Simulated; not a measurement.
# TiW2C3: what a guessed cell relaxes into, part 3 of 4

Where does this trial cell of TiW2C3 go when cell and atoms are let free?

DFT PBE, scalar-relativistic, plane waves, PAW. Earlier steps stand in the parts before.

**5. Relaxation on the finer mesh**

The end of the coarse run is made exact in the group found at a tolerance of 0.06 Å and reduced to its primitive cell.

The input, input.yaml:

```yaml
crystal:
  lattice:
    - [-1.5450110892, 1.5450110892, 6.515068034]
    - [1.5450110892, -1.5450110892, 6.515068034]
    - [1.5450110892, 1.5450110892, -6.515068034]
  atoms:
    - { symbol: Ti, position: [0.5, 0.5, 0.0] }
    - { symbol: W, position: [0.8415142493, 0.8415142493, 0.0] }
    - { symbol: W, position: [0.1584857507, 0.1584857507, 0.0] }
    - { symbol: C, position: [0.0, 0.0, 0.0] }
    - { symbol: C, position: [0.6673442828, 0.6673442828, 0.0] }
    - { symbol: C, position: [0.3326557172, 0.3326557172, 0.0] }
basis:
  ecutwfc: 420
kpoints:
  mp_grid: { grid: [16, 16, 16] }
hamiltonian:
  xc: pbe
scf:
  occupations: { method: gaussian, width: 0.1 }
output:
  forces: true
  stress: true
  eigenvalues: true
relax:
  adjacent_minimum: "off"
  f_tol: 0.01
  max_steps: 80
  cell: { stress_tol: 0.05 }
```

Command:

```
> dft run input.yaml --threads 1 --pin off --max-ram 2560MiB --backend cpu --events-out ev --progress --plain --runs-dir out
```

What it wrote:

```text
Warning: RAYON_NUM_THREADS=1 ignored (pool sized by the plan → 1); use --threads N
basis.fft_grid_basis auto: the FFT boxes are laid along the combinations [[1, 0, 1], [0, 1, 1], [0, 0, 1]] of the cell's own vectors, 3.090, 3.090 and 6.872 Å long. The dense box has 24×24×48 points. Along the cell's own vectors, as sized, it would have 48×48×48, 4.00 times as many. Of the 16 symmetry operations that the crystal satisfies within crystal.symmetry.tolerance (time reversal apart; of a slab, those that keep its plane) the dense box along the cell's own vectors carries 16, and the one as laid loses 12 of those. basis.fft_grid_basis: typed keeps the cell's own vectors: state it where this run's energies or levels are differenced outside the engine with another run's, or held beside a run that keeps those vectors.
Engine: dft, x86_64-unknown-linux-gnu
Pseudopotentials: kind: paw
Pseudopotential: Ti, paw, valence charge 12, recommended cutoff 420 eV (normal), Ti.paw
Pseudopotential: W, paw, valence charge 14, recommended cutoff 420 eV (normal), W.paw
Pseudopotential: C, paw, valence charge 4, recommended cutoff 420 eV (normal), C.paw
Functional definition: PBE
  parameter kappa = 0.804
  parameter beta = 0.06672455060314922
  exchange = pbe_x(kappa = kappa, mu = beta*pi^2/3)
  correlation = pbe_c(beta = beta)
Crystal: 6 atoms, lattice volume = 62.207 Å³
Basis set: ecut = 420 eV, 1249 PW (Γ), FFT grids on a1+a3, a2+a3, a3, exchange–correlation on 48×48×96 points (8 copies of the dense FFT grid, shifted against one another)
Bands: 32, of which v1, the nominal top of the filled ones, is band 26 counted from 1 (25 counted from 0)
Symmetry: 16 space group operations
Space group: I4/mmm (ITA 139), of the structure as read, at distance tolerance 4.0e-5 Å
k-points: 349 of 4096
Non-local potential: Ti, projectors of the file, l = 0: 3, l = 1: 2, l = 2: 3, l = 3: 1
Non-local potential: W, projectors of the file, l = 0: 3, l = 1: 2, l = 2: 2, l = 3: 1
Non-local potential: C, projectors of the file, l = 0: 2, l = 1: 2, l = 2: 1
PAW form: soft (Blöchl's): semilocal exchange-correlation on the pseudo side does not see the compensation charge
PAW one-centre angular grid: Ti, 590 points (default); XC on 64 Gauss nodes
PAW one-centre angular grid: W, 590 points (default); XC on 64 Gauss nodes
PAW one-centre angular grid: C, 110 points (default); XC on 64 Gauss nodes
Initial density: superposition of atomic densities (neutral atoms: chi_scale 0, normalization atom), corrected by the library's trained network
Initial wavefunctions: pseudopotential atomic-orbital guess
Functional: x = pbe(κ = 0.804, μ = 0.2195149727645171), c = pbe(β = 0.06672455060314922)
SCF iter   1: F=—  HF=-24023.319962 eV  |F-HF|=—  |Δ(HF+E_count)|=         —  Δρ=7.76e-3  dr2=4.25e-2  ethr=1.77e-3  ⟨swp⟩=4.8  Hψ=45575  notcnv=0
preconditioner: auto → Kerker (q_TF=auto, 2.648 Å⁻¹)  [metal: Δε(μ)=0.003 eV  Ē_g=7.659 eV  σ=0.100 eV  W_gap=0.01  n_scr=20 (ndim 8)  ℏωp=24.9 eV  f_vac=0.000  D(μ)=2.31/eV (n_scr^D=20)]
SCF iter   2: F=—  HF=-24023.315317 eV  |F-HF|=—  |Δ(HF+E_count)|=   4.65e-3  Δρ=3.79e-3  dr2=9.29e-3  ethr=8.18e-5  ⟨swp⟩=1.0  Hψ=13961  notcnv=0  defer=1
SCF iter   3: F=—  HF=-24023.314529 eV  |F-HF|=—  |Δ(HF+E_count)|=   7.88e-4  Δρ=5.87e-4  dr2=1.52e-4  ethr=1.79e-5  ⟨swp⟩=2.0  Hψ=14550  notcnv=0  defer=1
SCF iter   4: F=—  HF=-24023.314561 eV  |F-HF|=—  |Δ(HF+E_count)|=   3.13e-5  Δρ=1.25e-4  dr2=6.10e-6  ethr=2.92e-7  ⟨swp⟩=2.0  Hψ=15494  notcnv=0  defer=1
SCF iter   5: F=—  HF=-24023.314572 eV  |F-HF|=—  |Δ(HF+E_count)|=   1.15e-5  Δρ=2.50e-5  dr2=2.59e-7  ethr=1.17e-8  ⟨swp⟩=2.0  Hψ=16356  notcnv=0  defer=1
SCF iter   6: F=-24023.314572 eV  HF=-24023.314572 eV  |F-HF|=7.35e-9  |Δ(HF+E_count)|=   8.18e-8  Δρ=4.71e-6  dr2=1.38e-8  ethr=1.92e-10  ⟨swp⟩=7.6  Hψ=43055  notcnv=0
SCF 1 converged in 6 iterations: F = -24023.314572 eV  dr2 = 1.38e-8
relax step   1: F+E_penalty+E_count = -24023.31457224 eV  Δ(F+E_penalty+E_count) = +0.000e0 eV  max|allowed force component| = 3.996e-2 eV/Å  Δτ_max = 0.0000 Å  P = -0.131 GPa  Ω = 62.207 Å³  (6 SCF iters, dr2 threshold 1.00e-7 eV, accepted)
Crystal: 6 atoms, lattice volume = 62.180 Å³
Initial density: handed on by an earlier stage of this run
Initial wavefunctions: those handed on with the density
iter 1 solved again at ethr=3.30e-7 eV; its pass at ethr=3.10e-3 eV (dr2=1.72e-4 eV) is discarded
SCF iter   1: F=—  HF=-24023.315238 eV  |F-HF|=—  |Δ(HF+E_count)|=         —  Δρ=5.06e-4  dr2=1.75e-4  ethr=3.30e-7  ⟨swp⟩=2.1  Hψ=55756  notcnv=0
preconditioner: auto → Kerker (q_TF=auto, 2.648 Å⁻¹)  [metal: Δε(μ)=0.011 eV  Ē_g=7.659 eV  σ=0.100 eV  W_gap=0.06  n_scr=20 (ndim 8)  ℏωp=24.9 eV  f_vac=0.000  D(μ)=2.32/eV (n_scr^D=20)]
SCF iter   2: F=—  HF=-24023.315223 eV  |F-HF|=—  |Δ(HF+E_count)|=   1.50e-5  Δρ=2.72e-4  dr2=4.95e-5  ethr=3.30e-7  ⟨swp⟩=1.1  Hψ=11228  notcnv=0
SCF iter   3: F=—  HF=-24023.315211 eV  |F-HF|=—  |Δ(HF+E_count)|=   1.21e-5  Δρ=4.17e-5  dr2=2.04e-6  ethr=9.51e-8  ⟨swp⟩=1.4  Hψ=11978  notcnv=0
iter 4 did not close the SCF: its close was put off for the readings that it lacked (scf_convergence_deferred on its scf_iter line)
SCF iter   4: F=-24023.315210 eV  HF=-24023.315210 eV  |F-HF|=1.57e-7  |Δ(HF+E_count)|=   4.62e-7  Δρ=1.32e-5  dr2=2.18e-7  ethr=3.92e-9  ⟨swp⟩=2.0  Hψ=13750  notcnv=0
iter 5 did not close the SCF: its close was put off for the readings that it lacked (scf_convergence_deferred on its scf_iter line)
SCF iter   5: F=-24023.315210 eV  HF=-24023.315210 eV  |F-HF|=1.14e-8  |Δ(HF+E_count)|=   2.63e-8  Δρ=4.71e-6  dr2=1.48e-8  ethr=4.20e-10  ⟨swp⟩=2.1  Hψ=14981  notcnv=0
SCF iter   6: F=-24023.315210 eV  HF=-24023.315210 eV  |F-HF|=1.68e-9  |Δ(HF+E_count)|=   4.45e-9  Δρ=1.14e-6  dr2=1.96e-9  ethr=2.84e-11  ⟨swp⟩=1.1  Hψ=32639  notcnv=0
SCF 2 converged in 6 iterations: F = -24023.315210 eV  dr2 = 1.96e-9
relax step   2: F+E_penalty+E_count = -24023.31521037 eV  Δ(F+E_penalty+E_count) = -6.381e-4 eV  max|allowed force component| = 3.065e-2 eV/Å  Δτ_max = 0.0024 Å  P = +0.052 GPa  Ω = 62.180 Å³  energy of the carried Pulay correction = +5.321e-5 eV  (6 SCF iters, dr2 threshold 6.00e-7 eV, accepted)
Crystal: 6 atoms, lattice volume = 62.210 Å³
iter 1 solved again at ethr=8.09e-8 eV; its pass at ethr=3.10e-3 eV (dr2=4.21e-5 eV) is discarded
SCF iter   1: F=—  HF=-24023.315291 eV  |F-HF|=—  |Δ(HF+E_count)|=         —  Δρ=3.29e-4  dr2=4.07e-5  ethr=8.09e-8  ⟨swp⟩=2.1  Hψ=55800  notcnv=0
preconditioner: auto → Kerker (q_TF=auto, 2.648 Å⁻¹)  [metal: Δε(μ)=0.011 eV  Ē_g=7.655 eV  σ=0.100 eV  W_gap=0.06  n_scr=20 (ndim 8)  ℏωp=24.9 eV  f_vac=0.000  D(μ)=2.30/eV (n_scr^D=20)]
SCF iter   2: F=—  HF=-24023.315297 eV  |F-HF|=—  |Δ(HF+E_count)|=   5.12e-6  Δρ=1.80e-4  dr2=1.09e-5  ethr=7.83e-8  ⟨swp⟩=1.2  Hψ=11270  notcnv=0
SCF iter   3: F=—  HF=-24023.315295 eV  |F-HF|=—  |Δ(HF+E_count)|=   1.88e-6  Δρ=2.85e-5  dr2=4.07e-7  ethr=2.09e-8  ⟨swp⟩=2.2  Hψ=15024  notcnv=0
iter 4 did not close the SCF: its close was put off for the readings that it lacked (scf_convergence_deferred on its scf_iter line)
SCF iter   4: F=-24023.315295 eV  HF=-24023.315295 eV  |F-HF|=1.62e-9  |Δ(HF+E_count)|=   4.63e-8  Δρ=5.71e-6  dr2=1.09e-8  ethr=7.82e-10  ⟨swp⟩=2.0  Hψ=15214  notcnv=0
iter 5 did not close the SCF: its close was put off for the readings that it lacked (scf_convergence_deferred on its scf_iter line)
SCF iter   5: F=-24023.315295 eV  HF=-24023.315295 eV  |F-HF|=3.20e-10  |Δ(HF+E_count)|=   2.27e-9  Δρ=8.62e-7  dr2=5.24e-10  ethr=2.09e-11  ⟨swp⟩=2.3  Hψ=16819  notcnv=0
SCF iter   6: F=-24023.315295 eV  HF=-24023.315295 eV  |F-HF|=6.55e-11  |Δ(HF+E_count)|=  1.09e-11  Δρ=2.16e-7  dr2=6.12e-11  ethr=1.01e-12  ⟨swp⟩=1.3  Hψ=29007  notcnv=0
SCF 3 converged in 6 iterations: F = -24023.315295 eV  dr2 = 6.12e-11
relax step   3: F+E_penalty+E_count = -24023.31529460 eV  Δ(F+E_penalty+E_count) = -8.423e-5 eV  max|allowed force component| = 1.404e-2 eV/Å  Δτ_max = 0.0026 Å  P = -0.046 GPa  Ω = 62.210 Å³  energy of the carried Pulay correction = -4.160e-6 eV  (6 SCF iters, dr2 threshold 8.69e-8 eV, accepted)
Crystal: 6 atoms, lattice volume = 62.197 Å³
iter 1 solved again at ethr=4.97e-8 eV; its pass at ethr=3.10e-3 eV (dr2=2.58e-5 eV) is discarded
SCF iter   1: F=—  HF=-24023.315328 eV  |F-HF|=—  |Δ(HF+E_count)|=         —  Δρ=1.70e-4  dr2=2.32e-5  ethr=4.97e-8  ⟨swp⟩=2.0  Hψ=48490  notcnv=0
preconditioner: auto → Kerker (q_TF=auto, 2.648 Å⁻¹)  [metal: Δε(μ)=0.005 eV  Ē_g=7.657 eV  σ=0.100 eV  W_gap=0.03  n_scr=20 (ndim 8)  ℏωp=24.9 eV  f_vac=0.000  D(μ)=2.28/eV (n_scr^D=20)]
SCF iter   2: F=—  HF=-24023.315336 eV  |F-HF|=—  |Δ(HF+E_count)|=   7.99e-6  Δρ=9.08e-5  dr2=7.37e-6  ethr=4.47e-8  ⟨swp⟩=1.0  Hψ=11185  notcnv=0
SCF iter   3: F=—  HF=-24023.315335 eV  |F-HF|=—  |Δ(HF+E_count)|=   1.05e-6  Δρ=1.21e-5  dr2=2.38e-7  ethr=1.42e-8  ⟨swp⟩=2.1  Hψ=13694  notcnv=0
iter 4 did not close the SCF: its close was put off for the readings that it lacked (scf_convergence_deferred on its scf_iter line)
SCF iter   4: F=-24023.315335 eV  HF=-24023.315335 eV  |F-HF|=1.02e-8  |Δ(HF+E_count)|=   3.36e-8  Δρ=3.28e-6  dr2=1.40e-8  ethr=4.58e-10  ⟨swp⟩=2.0  Hψ=14982  notcnv=0
iter 5 did not close the SCF: its close was put off for the readings that it lacked (scf_convergence_deferred on its scf_iter line)
SCF iter   5: F=-24023.315335 eV  HF=-24023.315335 eV  |F-HF|=4.44e-10  |Δ(HF+E_count)|=   2.49e-9  Δρ=8.00e-7  dr2=6.19e-10  ethr=2.69e-11  ⟨swp⟩=2.0  Hψ=15155  notcnv=0
SCF iter   6: F=-24023.315335 eV  HF=-24023.315335 eV  |F-HF|=5.46e-11  |Δ(HF+E_count)|=  1.13e-10  Δρ=2.82e-7  dr2=7.13e-11  ethr=1.19e-12  ⟨swp⟩=1.0  Hψ=32270  notcnv=0
SCF 4 converged in 6 iterations: F = -24023.315335 eV  dr2 = 7.13e-11
relax step   4: F+E_penalty+E_count = -24023.31533532 eV  Δ(F+E_penalty+E_count) = -4.071e-5 eV  max|allowed force component| = 3.513e-3 eV/Å  Δτ_max = 0.0011 Å  P = +0.053 GPa  Ω = 62.197 Å³  energy of the carried Pulay correction = +2.099e-5 eV  (6 SCF iters, dr2 threshold 4.52e-8 eV, accepted)
Crystal: 6 atoms, lattice volume = 62.211 Å³
iter 1 solved again at ethr=1.15e-8 eV; its pass at ethr=3.10e-3 eV (dr2=5.99e-6 eV) is discarded
SCF iter   1: F=—  HF=-24023.315301 eV  |F-HF|=—  |Δ(HF+E_count)|=         —  Δρ=7.43e-5  dr2=5.67e-6  ethr=1.15e-8  ⟨swp⟩=1.8  Hψ=52563  notcnv=0
preconditioner: auto → Kerker (q_TF=auto, 2.648 Å⁻¹)  [metal: Δε(μ)=0.004 eV  Ē_g=7.655 eV  σ=0.100 eV  W_gap=0.02  n_scr=20 (ndim 8)  ℏωp=24.9 eV  f_vac=0.000  D(μ)=2.28/eV (n_scr^D=20)]
SCF iter   2: F=—  HF=-24023.315310 eV  |F-HF|=—  |Δ(HF+E_count)|=   9.59e-6  Δρ=3.47e-5  dr2=1.44e-6  ethr=1.09e-8  ⟨swp⟩=1.8  Hψ=13115  notcnv=0
SCF iter   3: F=—  HF=-24023.315310 eV  |F-HF|=—  |Δ(HF+E_count)|=   2.89e-7  Δρ=6.31e-6  dr2=5.13e-8  ethr=2.77e-9  ⟨swp⟩=2.0  Hψ=14014  notcnv=0
iter 4 did not close the SCF: its close was put off for the readings that it lacked (scf_convergence_deferred on its scf_iter line)
SCF iter   4: F=-24023.315310 eV  HF=-24023.315310 eV  |F-HF|=2.62e-9  |Δ(HF+E_count)|=   9.68e-9  Δρ=1.68e-6  dr2=3.49e-9  ethr=9.86e-11  ⟨swp⟩=2.5  Hψ=15808  notcnv=0
iter 5 did not close the SCF: its close was put off for the readings that it lacked (scf_convergence_deferred on its scf_iter line)
SCF iter   5: F=-24023.315310 eV  HF=-24023.315310 eV  |F-HF|=1.02e-10  |Δ(HF+E_count)|=  4.87e-10  Δρ=3.99e-7  dr2=1.58e-10  ethr=6.72e-12  ⟨swp⟩=2.3  Hψ=14777  notcnv=0
SCF iter   6: F=-24023.315310 eV  HF=-24023.315310 eV  |F-HF|=1.09e-11  |Δ(HF+E_count)|=  1.46e-11  Δρ=1.09e-7  dr2=1.99e-11  ethr=1.00e-12  ⟨swp⟩=1.6  Hψ=29453  notcnv=0
SCF 5 converged in 6 iterations: F = -24023.315310 eV  dr2 = 1.99e-11
relax step   5: F+E_penalty+E_count = -24023.31530994 eV  Δ(F+E_penalty+E_count) = +2.538e-5 eV  max|allowed force component| = 1.569e-3 eV/Å  Δτ_max = 0.0003 Å  P = -0.018 GPa  Ω = 62.211 Å³  energy of the carried Pulay correction = -6.387e-6 eV  (6 SCF iters, dr2 threshold 8.19e-9 eV, accepted)
Initial wavefunctions: pseudopotential atomic-orbital guess (no wavefunctions were taken with the density)
iter 1 solved again at ethr=2.68e-8 eV; its pass at ethr=3.10e-3 eV (dr2=1.39e-5 eV) is discarded
SCF iter   1: F=—  HF=-24023.315303 eV  |F-HF|=—  |Δ(HF+E_count)|=         —  Δρ=8.23e-6  dr2=5.42e-9  ethr=2.68e-8  ⟨swp⟩=3.3  Hψ=78003  notcnv=0
SCF iter   2: F=—  HF=-24023.315312 eV  |F-HF|=—  |Δ(HF+E_count)|=   9.62e-6  Δρ=4.51e-6  dr2=1.63e-9  ethr=1.04e-11  ⟨swp⟩=3.0  Hψ=23990  notcnv=0
SCF iter   3: F=—  HF=-24023.315312 eV  |F-HF|=—  |Δ(HF+E_count)|=   4.31e-9  Δρ=1.51e-6  dr2=1.71e-10  ethr=3.14e-12  ⟨swp⟩=2.1  Hψ=15686  notcnv=0
iter 4 did not close the SCF: its close was put off for the readings that it lacked (scf_convergence_deferred on its scf_iter line)
SCF iter   4: F=-24023.315312 eV  HF=-24023.315312 eV  |F-HF|=1.09e-11  |Δ(HF+E_count)|=  5.46e-10  Δρ=8.93e-8  dr2=1.88e-12  ethr=1.00e-12  ⟨swp⟩=2.1  Hψ=15969  notcnv=0
iter 5 did not close the SCF: its close was put off for the readings that it lacked (scf_convergence_deferred on its scf_iter line)
SCF iter   5: F=-24023.315312 eV  HF=-24023.315312 eV  |F-HF|=1.09e-11  |Δ(HF+E_count)|=  3.64e-12  Δρ=2.48e-8  dr2=1.65e-13  ethr=1.00e-12  ⟨swp⟩=1.0  Hψ=11168  notcnv=0
iter 6 did not close the SCF: its close was put off for the readings that it lacked (scf_convergence_deferred on its scf_iter line)
SCF iter   6: F=-24023.315312 eV  HF=-24023.315312 eV  |F-HF|=3.64e-12  |Δ(HF+E_count)|=  7.28e-12  Δρ=6.43e-9  dr2=2.61e-14  ethr=1.00e-12  ⟨swp⟩=1.0  Hψ=11168  notcnv=0
iter 7 did not close the SCF: its close was put off for the readings that it lacked (scf_convergence_deferred on its scf_iter line)
SCF iter   7: F=-24023.315312 eV  HF=-24023.315312 eV  |F-HF|=0.00e0  |Δ(HF+E_count)|=  3.64e-12  Δρ=1.77e-9  dr2=2.09e-15  ethr=1.00e-12  ⟨swp⟩=1.0  Hψ=11168  notcnv=0
SCF iter   8: F=-24023.315312 eV  HF=-24023.315312 eV  |F-HF|=2.91e-11  |Δ(HF+E_count)|=  1.46e-11  Δρ=7.74e-10  dr2=4.18e-16  ethr=1.00e-12  ⟨swp⟩=1.1  Hψ=23755  notcnv=0
SCF 6 converged in 8 iterations: F = -24023.315312 eV  dr2 = 4.18e-16
relax step   6: F+E_penalty+E_count = -24023.31531229 eV  Δ(F+E_penalty+E_count) = -2.356e-6 eV  max|allowed force component| = 1.599e-3 eV/Å  Δτ_max = 0.0000 Å  P = -0.018 GPa  Ω = 62.211 Å³  stress off target by 1.81e-2 GPa  SCF on the basis re-selected at this cell (its energy is not comparable with the rows above)  (8 SCF iters)
basis re-selected at this cell: Δ(F+E_penalty+E_count) = -2.356e-6 eV, ΔP = +0.000 GPa vs the last step (what re-selecting the basis moved, of the pressure what is left beyond the Pulay correction that the steps carried, after the strain that the cell walked since its last selection, with what the two solves' SCF thresholds leave and, on support functions, any second-order correction that the steps lacked; it is no measure of the basis error at this ecutwfc). This SCF's stress stands 1.81e-2 GPa from its target on what of the cell is left free (relax.cell.stress_tol is 5.00e-2 GPa) and its largest allowed force component is 1.60e-3 eV/Å (relax.f_tol is 1.00e-2 eV/Å): within both
SCF converged after 8 iterations
Free energy (F): -24023.315312 eV
Harris-Foulkes:  -24023.315312 eV  (|F-HF|=2.91e-11)
Internal energy: -24023.303899 eV  (E = F + TS)
E sigma→0 (E₀):  -24023.309606 eV
Entropy (-TS):   -0.011413 eV (-1.902 meV/atom)
Fermi energy:    19.788302 eV
--- Per-component energies (eV) ---
  E_band       = -235.230785
  E_kinetic    = 1445.756193
  E_local      = -2105.862900  (includes V_loc(G=0)·N_el)
  E_nonlocal   = 85.047864
  E_hartree    = 781.043765
  E_xc         = -779.583562
  E_vxc        = -783.783588  (∫ρ·V_xc dr)
  E_paw        = -18468.308568  (= ΣΔE_a)
  E_vpaw       = -438.475936  (= ΣTr[D̂ρ^β])
  E_aug_tail   = 0.000052  (compensation charges beyond the density's cutoff)
  E_ewald      = -4981.396743
  E_smearing   = -0.011413  (= −TS)
  E_closure    = 0.000000  (closes the sum)
  Σ components = -24023.315312   (vs F -24023.315312, Δ=0.00e0)
--- Forces (eV/Å), atoms counted from 1 ---
  atom   1  Ti    -0.00000000     0.00000000    -0.00000000
  atom   2  W     -0.00000000    -0.00000000    -0.00108962
  atom   3  W     -0.00000000     0.00000000     0.00108962
  atom   4  C      0.00000000     0.00000000    -0.00000000
  atom   5  C      0.00000000     0.00000000     0.00159944
  atom   6  C      0.00000000     0.00000000    -0.00159944
  max |Σ_I F_I| component: 2.60e-18 eV/Å
--- Stress (GPa, compression-positive) ---
       -0.018040       0.000000      -0.000000
        0.000000      -0.018040      -0.000000
       -0.000000       0.000000      -0.018082
  P = ⅓ Tr σ = -0.0181 GPa (-0.181 kbar)
--- Band table (eV; the first three rows and the last of 349) ---
  k-point 0: bands = ["-55.4237", "-55.4108", "-37.5782", "-19.8079", "-19.6216", "-19.6015", "-19.6015", "-19.5455", "-19.5455", "-13.8826", "-13.8001", "-13.8001", "4.7354", "6.6336", "7.4951", "13.4166", "13.4897", "15.0270", "15.6212", "16.9713", "16.9713", "17.2722", "17.2722", "18.3540", "18.3540", "18.7276", "19.1640", "19.1640", "19.2730", "19.4320", "19.9201", "20.2162"]
  k-point 1: bands = ["-55.4225", "-55.4100", "-37.5764", "-19.8044", "-19.6394", "-19.6127", "-19.5934", "-19.5577", "-19.5555", "-13.8805", "-13.8091", "-13.8082", "4.8757", "6.7658", "7.5879", "13.3554", "13.4231", "14.8504", "15.4354", "16.3992", "16.8243", "17.1747", "17.3246", "17.5754", "17.8841", "18.3586", "18.6186", "19.6855", "19.7047", "19.8435", "20.8604", "21.0311"]
  k-point 2: bands = ["-55.4189", "-55.4079", "-37.5714", "-19.7952", "-19.6709", "-19.6446", "-19.5911", "-19.5889", "-19.5838", "-13.8745", "-13.8341", "-13.8310", "5.2726", "7.1307", "7.8426", "13.1822", "13.2105", "14.5374", "15.1014", "15.3144", "15.4918", "16.4958", "17.1592", "17.2289", "17.3875", "18.7349", "19.1038", "19.9638", "20.4675", "20.5386", "21.5924", "21.6778"]
  k-point 348: bands = ["-55.4237", "-55.4108", "-37.5782", "-19.8081", "-19.6209", "-19.6031", "-19.6031", "-19.5439", "-19.5439", "-13.8838", "-13.8001", "-13.8001", "5.2809", "6.0238", "7.1919", "13.8784", "14.7815", "14.8899", "16.0633", "16.0944", "16.5820", "16.5820", "17.7870", "17.7870", "17.8601", "17.8601", "18.4463", "19.6467", "19.8683", "20.3468", "20.3468", "21.3173"]
--- Relaxed structure (5 steps of the walk, 5 accepted, 1 SCFs on fresh bases) ---
  F+E_penalty+E_count = -24023.31531229 eV   max|allowed force component| = 1.599e-3 eV/Å   (the final SCF, on the basis selected at the relaxed cell)
  cell:  # Å, volume = 62.2107 Å³
    - [-1.5436445231753044, 1.5436445231753044, 6.526951692520477]
    - [1.5436445231753044, -1.5436445231753044, 6.526951692520477]
    - [1.5436445231753044, 1.5436445231753044, -6.526951692520477]
  atoms:
    - { symbol: Ti, position: [0.49999999999999994, 0.49999999999999994, -1.251577713953167e-35] }
    - { symbol: W, position: [0.8419973624448124, 0.8419973624448124, -2.4749259356452646e-35] }
    - { symbol: W, position: [0.1580026375551876, 0.1580026375551876, -8.757441218110342e-37] }
    - { symbol: C, position: [-6.240545955318938e-21, -6.240545955318935e-21, 6.287010960759152e-36] }
    - { symbol: C, position: [0.6675279219892981, 0.6675279219892981, -3.024565144529849e-35] }
    - { symbol: C, position: [0.3324720780107018, 0.3324720780107018, -2.3545364025781304e-35] }
```

Run time: 9.5 min. Hardware: 1 thread of Intel Xeon at 2.50GHz (Skylake/Cascade Lake), shared host; peak memory 0.8 GiB.

The steps of the relaxation:

| step | E - E(step 1) (eV/cell) | largest force component (eV/Å) | pressure (GPa) | volume (Å³) |
| --- | --- | --- | --- | --- |
| 1 | 0.0000 | 0.0400 | -0.13 | 62.21 |
| 2 | -0.0006 | 0.0306 | 0.05 | 62.18 |
| 3 | -0.0007 | 0.0140 | -0.05 | 62.21 |
| 4 | -0.0008 | 0.0035 | 0.05 | 62.20 |
| 5 | -0.0007 | 0.0016 | -0.02 | 62.21 |
| 6 | -0.0007 | 0.0016 | -0.02 | 62.21 |

Step 1 is the start. Step 6 repeats the geometry before it on a plane-wave basis chosen anew for that cell, so its energy need not be comparable with the rows above.

Lengths and angles in the start's conventional setting:

|  | before | after | change |
| --- | --- | --- | --- |
| a (Å) | 3.090 | 3.087 | -0.1 % |
| b (Å) | 3.090 | 3.087 | -0.1 % |
| c (Å) | 13.030 | 13.054 | +0.2 % |
| volume (Å³/atom) | 10.37 | 10.37 | 0.0 % |
| shortest distance (Å) | 2.065 | 2.063 | -0.1 % |
| space group (0.01 Å) | I4/mmm | I4/mmm | same |

Forces and stress were held to the start's 16 operations: a distortion of lower symmetry was not tested.

[end of part 3 of 4]
